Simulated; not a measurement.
# Ir: freezing in a mode, part 2 of 2

The task, for Ir: freeze in mode 6 at growing amplitude.

DFT PBE, scalar-relativistic, plane waves, PAW. The steps go on from the part before.

## Step 11: x = 0.015 Å

input.yaml

```yaml
crystal:
  lattice:
    - [0.0, -1.9197, -1.9197]
    - [-1.9197, 0.0, -1.9197]
    - [1.9197, 1.9197, -3.8394]
  atoms:
    - { symbol: Ir, position: [0.5011271165, 0.5011271165, 0.4966165597] }
    - { symbol: Ir, position: [-0.0011271165, -0.0011271165, 0.0033834403] }
basis:
  ecutwfc: 420
kpoints:
  mp_grid: { grid: [24, 24, 20] }
hamiltonian:
  xc: pbe
scf:
  occupations: { method: gaussian, width: 0.15 }
output:
  forces: true
  stress: true
  eigenvalues: true
  write_density: true
  write_potential: true
  elf: true
  volumetric_format: npy
```

On the command line:

```console
dft run input.yaml --threads 2 --pin off --max-ram 5120MiB --backend cpu --events-out ev --progress --plain --runs-dir out
```

What it wrote:

```text
Warning: the atoms were moved onto the symmetric positions of the space group found under crystal.symmetry.tolerance 1.0e-5 (fractional; no operation is sought that the atoms, as they stand in a round, miss by more than twice it, and no atom is moved by as much as it), and the run uses the moved positions. Before a round's move an operation carried an atom to 5.68e-6 Å from where it should land, the largest such distance. Atom 0 (counting from 0) moved farthest, by 3.28e-6 Å; the longest move in fractions of the cell, of whichever atom, is 0.09 of the tolerance, in 1 round. To run the atoms as typed, lower crystal.symmetry.tolerance until the operations that they miss are no longer found, or set crystal.symmetry.detect: false (a key that needs symmetry detection or time reversal refuses this as the deck is read). The positions used, in the order of the run's atom list: position: [0.5011278134333333, 0.5011278134333333, 0.4966165597]; position: [-0.0011278134333333402, -0.0011278134333333402, 0.0033834403];
Warning: crystal.symmetry: narrowed to the stabiliser of the k-point mesh — unitary ops 12 → 4; excluded 8 operations that carry a point of the 24×24×20 mesh (shift [0, 0, 0]) off the mesh (the run samples exactly the mesh kpoints.mp_grid names, as under crystal.symmetry.detect: false, and its converged state has the mesh's symmetry, not the crystal's; ε∞, the Born charges and the force constants of a linear response (`dielectric:` by the response, `phonons.method: dfpt`) are averaged over those of the crystal's operations that the state keeps within a tolerance, where `mesh_tensors`, `unaveraged_element` or `gamma_mean_max_change_ev_ang2` stands beside them; a row that `dielectric.field_direction` solves alone is averaged likewise, with nothing beside; a Γ-centred mesh of equal divisions is mapped onto itself by every operation and keeps the whole group, as does a half-shifted one under kpoints.further_shifts: images)
Warning: RAYON_NUM_THREADS=2 ignored (pool sized by the plan → 2); use --threads N
Engine: dft, x86_64-unknown-linux-gnu
Pseudopotentials: kind: paw
Pseudopotential: Ir, paw, valence charge 17, recommended cutoff 420 eV (normal), Ir.paw
Functional definition: PBE
  parameter kappa = 0.804
  parameter beta = 0.06672455060314922
  exchange = pbe_x(kappa = kappa, mu = beta*pi^2/3)
  correlation = pbe_c(beta = beta)
Crystal: 2 atoms, lattice volume = 28.298 Å³
Basis set: ecut = 420 eV, 555 PW (Γ), exchange–correlation on 40×40×64 points (8 copies of the dense FFT grid, shifted against one another)
Bands: 21, of which v1, the nominal top of the filled ones, is band 17 counted from 1 (16 counted from 0)
Symmetry: 4 space group operations
k-points: 3014 of 11520
Non-local potential: Ir, projectors of the file, l = 0: 3, l = 1: 2, l = 2: 2, l = 3: 1
PAW form: soft (Blöchl's): semilocal exchange-correlation on the pseudo side does not see the compensation charge
PAW one-centre angular grid: Ir, 590 points (default); XC on 64 Gauss nodes
Initial density: superposition of atomic densities (neutral atoms: chi_scale 0, normalization atom), corrected by the library's trained network
Initial wavefunctions: pseudopotential atomic-orbital guess
Functional: x = pbe(κ = 0.804, μ = 0.2195149727645171), c = pbe(β = 0.06672455060314922)
SCF iter   1: F=—  HF=-23870.600098 eV  |F-HF|=—  |Δ(HF+E_count)|=         —  Δρ=4.01e-3  dr2=6.93e-4  ethr=1.77e-3  ⟨swp⟩=4.5  Hψ=236694  notcnv=0
preconditioner: auto → none  [metal: Δε(μ)=0.000 eV  Ē_g=8.067 eV  σ=0.150 eV  W_gap=0.00  n_scr=8 (ndim 8)  ℏωp=29.6 eV  f_vac=0.000  D(μ)=1.81/eV (n_scr^D=22)  sad-step TF]
SCF iter   2: F=—  HF=-23870.602557 eV  |F-HF|=—  |Δ(HF+E_count)|=   2.46e-3  Δρ=2.29e-3  dr2=2.47e-4  ethr=2.04e-6  ⟨swp⟩=3.0  Hψ=147313  notcnv=0
SCF iter   3: F=—  HF=-23870.603243 eV  |F-HF|=—  |Δ(HF+E_count)|=   6.86e-4  Δρ=1.61e-4  dr2=2.09e-6  ethr=7.27e-7  ⟨swp⟩=2.0  Hψ=90285  notcnv=0
SCF iter   4: F=—  HF=-23870.603238 eV  |F-HF|=—  |Δ(HF+E_count)|=   4.31e-6  Δρ=6.07e-5  dr2=2.99e-7  ethr=6.16e-9  ⟨swp⟩=2.5  Hψ=102979  notcnv=0
SCF iter   5: F=—  HF=-23870.603239 eV  |F-HF|=—  |Δ(HF+E_count)|=   4.04e-7  Δρ=2.48e-5  dr2=5.93e-7  ethr=8.80e-10  ⟨swp⟩=2.5  Hψ=110287  notcnv=0
SCF iter   6: F=-23870.603239 eV  HF=-23870.603239 eV  |F-HF|=7.28e-10  |Δ(HF+E_count)|=   1.53e-7  Δρ=3.61e-6  dr2=1.66e-9  ethr=2.94e-10  ⟨swp⟩=6.3  Hψ=387418  notcnv=0
SCF 1 converged in 6 iterations: F = -23870.603239 eV  dr2 = 1.66e-9
SCF converged after 6 iterations
Free energy (F): -23870.603239 eV
Harris-Foulkes:  -23870.603239 eV  (|F-HF|=7.28e-10)
Internal energy: -23870.582915 eV  (E = F + TS)
E sigma→0 (E₀):  -23870.593077 eV
Entropy (-TS):   -0.020324 eV (-10.162 meV/atom)
Fermi energy:    25.816837 eV
--- Per-component energies (eV) ---
  E_band       = -164.944116
  E_kinetic    = 1247.126620
  E_local      = -2129.068871  (includes V_loc(G=0)·N_el)
  E_nonlocal   = 145.201890
  E_hartree    = 818.298529
  E_xc         = -536.531525
  E_vxc        = -601.008133  (∫ρ·V_xc dr)
  E_paw        = -18446.866876  (= ΣΔE_a)
  E_vpaw       = -463.792987  (= ΣTr[D̂ρ^β])
  E_aug_tail   = 0.000111  (compensation charges beyond the density's cutoff)
  E_ewald      = -4968.742792
  E_smearing   = -0.020324  (= −TS)
  E_closure    = -0.000000  (closes the sum)
  Σ components = -23870.603239   (vs F -23870.603239, Δ=0.00e0)
--- Forces (eV/Å), atoms counted from 1 ---
  atom   1  Ir     0.25688130     0.25688130    -0.25696041
  atom   2  Ir    -0.25688130    -0.25688130     0.25696041
  max |Σ_I F_I| component: 0.00e0 eV/Å
--- Stress (GPa, compression-positive) ---
        9.250647       0.077558      -0.070464
        0.077558       9.250647      -0.070464
       -0.070464      -0.070464       9.247697
  P = ⅓ Tr σ = 9.2497 GPa (92.497 kbar)
--- Band table (eV; the first three rows and the last of 3014) ---
  k-point 0: bands = ["-67.0508", "-66.9842", "-24.3240", "-23.6469", "-23.6469", "-23.5348", "-23.5347", "-23.5320", "14.6983", "17.7131", "21.8222", "21.8223", "21.9292", "21.9293", "21.9362", "24.6281", "24.6282", "25.0538", "26.7358", "26.7359", "33.0941"]
  k-point 1: bands = ["-67.0504", "-66.9846", "-24.3194", "-23.6463", "-23.6462", "-23.5371", "-23.5354", "-23.5354", "14.7265", "17.7146", "21.8306", "21.8306", "21.9205", "21.9416", "21.9416", "24.6197", "24.6197", "24.9421", "26.7037", "26.7037", "33.2345"]
  k-point 2: bands = ["-67.0492", "-66.9858", "-24.3055", "-23.6443", "-23.6442", "-23.5521", "-23.5375", "-23.5375", "14.8106", "17.7179", "21.8555", "21.8555", "21.8748", "21.9778", "21.9779", "24.5955", "24.5956", "24.6328", "26.6093", "26.6094", "33.6285"]
  k-point 3013: bands = ["-66.9750", "-66.9722", "-24.2001", "-24.1872", "-23.8619", "-23.8403", "-23.7487", "-23.7273", "18.8855", "18.9348", "20.1647", "20.3288", "22.1266", "22.1446", "23.7026", "23.9859", "26.8794", "26.9166", "29.6886", "29.7497", "33.8116"]
```

It took 47 s on 2 threads of Intel Xeon at 2.70GHz, shared host; peak memory 1.5 GiB.

The maps below are laid out on this run's own conventional cell (a, b, c = 2.715, 2.715, 13.300 Å).

Density in a lattice plane of the grid's cell (edges 2.71 and 13.30 Å, at 0.000 of the third edge), which holds Ir.

Ten even steps from ' ' (0.17 e/Å³) to '@' (8.91 e/Å³):
```
==::      ::
            
    ..::..  
      ..    
            
      ..    
    ..::..  
            
==::      ::
@@##..  ..##
--::      ::
            
    ......  
      ..    
            
      ..    
    ......  
            
--::      ::
@@##..  ..##
```
Columns run along the first of these edges and rows up along the second, over one cell in 6 and 20 even steps from the bottom left corner. Atoms in the plane (fractional): Ir at (0.00, 0.50), Ir at (1.00, 1.00).

ELF in the same plane.

Ten even steps from '0' (0.15) to '9' (0.65):
```
862326
232223
324642
123332
013431
123332
324642
232223
862326
294449
862226
232223
324642
223332
013431
223332
324642
232223
862226
294449
```
Columns run along the first of these edges and rows up along the second, over one cell in 6 and 20 even steps from the bottom left corner. Atoms in the plane (fractional): Ir at (0.00, 0.50), Ir at (1.00, 1.00).

Both are smooth fields of the valence electrons: close to the nuclei they are not physical.

## Step 12: The scan collected

Collected from the runs (energy zero: the undisturbed cell):

```csv
x (Å),ΔE (meV/cell),force along the mode (eV/Å),pressure (GPa)
-0.120,442.9,7.658,21.3
-0.060,107.6,3.621,12.1
0.000,0.0,0.000,9.1
0.015,6.7,-0.890,9.2
0.030,26.7,-1.786,9.8
0.045,60.3,-2.693,10.8
0.075,169.1,-4.576,13.8
0.090,245.1,-5.563,15.9
0.105,336.1,-6.588,18.4
```

Not run, since symmetry makes them alike: 0.120 repeats -0.120, -0.090 repeats 0.090, 0.060 repeats -0.060, -0.030 repeats 0.030. Energy, pressure and gap are the same there.

## Step 13: Results

What follows sums up all 2 parts.

| quantity | value |
| --- | --- |
| harmonic wavenumber of the mode | 205 cm⁻¹ |
| the same from the force at an amplitude of 0.015 Å | 205 cm⁻¹ |

**Reading.** The force at the smallest amplitude gives 205 cm⁻¹ against 205 cm⁻¹ from the phonon run, so the curve is close to a parabola there. The undisturbed cell stays the lowest of the sampled points. The runs treat Ir without spin-orbit coupling.
